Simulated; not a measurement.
# Molecular dynamics of CaF₂

Input file:

```yaml
accuracy: low
crystal:
  lattice:
    - [5.52115, 0.0, 0.0]
    - [0.0, 5.52115, 0.0]
    - [0.0, 0.0, 5.52115]
  atoms:
    - { symbol: Ca, position: [-0.0429909, -0.18346649, 0.11085686] }
    - { symbol: F, position: [0.19928851, 0.13251538, 0.29029415] }
    - { symbol: F, position: [0.77623794, 0.74759908, 0.8240671] }
    - { symbol: Ca, position: [0.4284799, 0.36658611, 0.06939706] }
    - { symbol: F, position: [0.57480807, 0.78430986, 0.11792877] }
    - { symbol: F, position: [0.23401668, 0.09690757, 0.8287263] }
    - { symbol: Ca, position: [0.48938416, -0.10358267, 0.60132825] }
    - { symbol: F, position: [0.72896321, 0.19449391, 0.8252748] }
    - { symbol: F, position: [0.23458669, 0.62841422, 0.42090529] }
    - { symbol: Ca, position: [-0.02257955, 0.3962419, 0.61936755] }
    - { symbol: F, position: [0.14610523, 0.55338549, 0.92104752] }
    - { symbol: F, position: [0.73766759, 0.06502524, 0.34516737] }
basis:
  ecutwfc: 420.0
kpoints:
  mp_grid: { grid: [2, 2, 2] }
hamiltonian:
  xc: pbe
  pseudopotentials: { kind: paw, paw: { folder: soft_1 } }
scf:
  occupations: { method: fermi_dirac, width: 0.24 }
  lower_state_search: "off"
md:
  timestep: 2
  n_steps: 400
  ensemble: nvt_langevin
  temperature: 2240.0
  initial_velocities: maxwell_boltzmann
  seed: 105105
  friction: 0.02
  temperature_schedule:
    - { n_steps: 300, end_temperature: 300.0 }
    - { n_steps: 100, end_temperature: 300.0 }
```

Launched with:

```bash
$ dft run input.yaml --threads 1 --pin off --max-ram 3072MiB --backend cpu --events-out ev --progress --plain --runs-dir out
```

It goes on from the last frame of an earlier run, with new velocities.

Output, in part (step lines):

```
md step     0: t =     0.00 fs  T =  2053.3 K (target 2240.0 K)  F+E_penalty+E_count = -13753.94167633 eV  E_kin = 3.184966 eV  (12 SCF iters)
md step     1: t =     2.00 fs  T =  1791.5 K (target 2236.8 K)  F+E_penalty+E_count = -13753.92501023 eV  E_kin = 2.778889 eV  (8 SCF iters)
md step     2: t =     4.00 fs  T =  1790.3 K (target 2230.3 K)  F+E_penalty+E_count = -13754.02869378 eV  E_kin = 2.777032 eV  (9 SCF iters)
md step     3: t =     6.00 fs  T =  1781.1 K (target 2223.8 K)  F+E_penalty+E_count = -13754.14751510 eV  E_kin = 2.762702 eV  (9 SCF iters)
md step     4: t =     8.00 fs  T =  2081.4 K (target 2217.4 K)  F+E_penalty+E_count = -13754.24030601 eV  E_kin = 3.228546 eV  (9 SCF iters)
md step     5: t =    10.00 fs  T =  2083.3 K (target 2210.9 K)  F+E_penalty+E_count = -13754.38123587 eV  E_kin = 3.231519 eV  (7 SCF iters)
md step     6: t =    12.00 fs  T =  2357.7 K (target 2204.4 K)  F+E_penalty+E_count = -13754.61106482 eV  E_kin = 3.657007 eV  (7 SCF iters)
md step     7: t =    14.00 fs  T =  2589.1 K (target 2198.0 K)  F+E_penalty+E_count = -13754.84069070 eV  E_kin = 4.016048 eV  (7 SCF iters)
[... lines left out ...]
md step   399: t =   798.00 fs  T =   342.1 K (target 300.0 K)  F+E_penalty+E_count = -13758.88112931 eV  E_kin = 0.530645 eV  (6 SCF iters)
md step   400: t =   800.00 fs  T =   390.0 K (target 300.0 K)  F+E_penalty+E_count = -13758.91230099 eV  E_kin = 0.604918 eV  (8 SCF iters)
```

The steps, from the saved trajectory:

| time (fs) | T (K) | potential energy less start (eV) |
| --- | --- | --- |
| 0 | 2053 | 0.000 |
| 26 | 2199 | -1.391 |
| 52 | 2404 | -1.889 |
| 78 | 1664 | -1.374 |
| 104 | 2636 | -1.969 |
| 130 | 2093 | -1.913 |
| 156 | 2102 | -1.784 |
| 182 | 1444 | -2.032 |
| 208 | 2092 | -2.881 |
| 234 | 1997 | -2.870 |
| 260 | 2126 | -1.624 |
| 286 | 1629 | -2.967 |
| 312 | 1219 | -2.860 |
| 338 | 953 | -3.818 |
| 364 | 1588 | -4.065 |
| 390 | 1055 | -3.273 |
| 416 | 1197 | -3.360 |
| 442 | 1060 | -4.083 |
| 468 | 893 | -4.166 |
| 494 | 567 | -3.941 |
| 520 | 735 | -4.480 |
| 546 | 551 | -4.478 |
| 572 | 859 | -4.873 |
| 598 | 397 | -4.142 |
| 624 | 461 | -4.435 |
| 650 | 357 | -4.697 |
| 676 | 357 | -4.806 |
| 702 | 411 | -4.861 |
| 728 | 342 | -4.757 |
| 754 | 441 | -4.790 |
| 780 | 397 | -4.747 |

All steps were run. The schedule's set-point averaged 462 K over the second half and the system 599 K, so it lags behind the ramp. A run of 0.8 ps of so small a system gives no equilibrium averages. Limits of this set-up: coarse k mesh, low accuracy level.

Mean squared displacements from the first frame to the last, about the centre of mass: Ca 0.06 Å², F 0.48 Å².

Last frame:

```xyz
12
Lattice="5.5211 0.0000 0.0000 0.0000 5.5211 0.0000 0.0000 0.0000 5.5211" Properties=species:S:1:pos:R:3
Ca -0.160 -0.612 1.065
F 1.112 0.825 2.478
F 4.118 3.672 5.167
Ca 2.565 2.103 0.934
F 3.874 3.561 2.315
F 1.304 0.766 5.280
Ca 2.552 -0.609 3.781
F 4.075 0.802 4.994
F 1.191 3.557 2.444
Ca -0.197 2.174 3.799
F 1.149 3.483 5.191
F 3.799 0.692 2.159
```

The run took 13 min on 1 thread of Intel(R) Xeon(R) 6975P-C (Granite Rapids), on a shared host, peak memory 0.51 GiB.
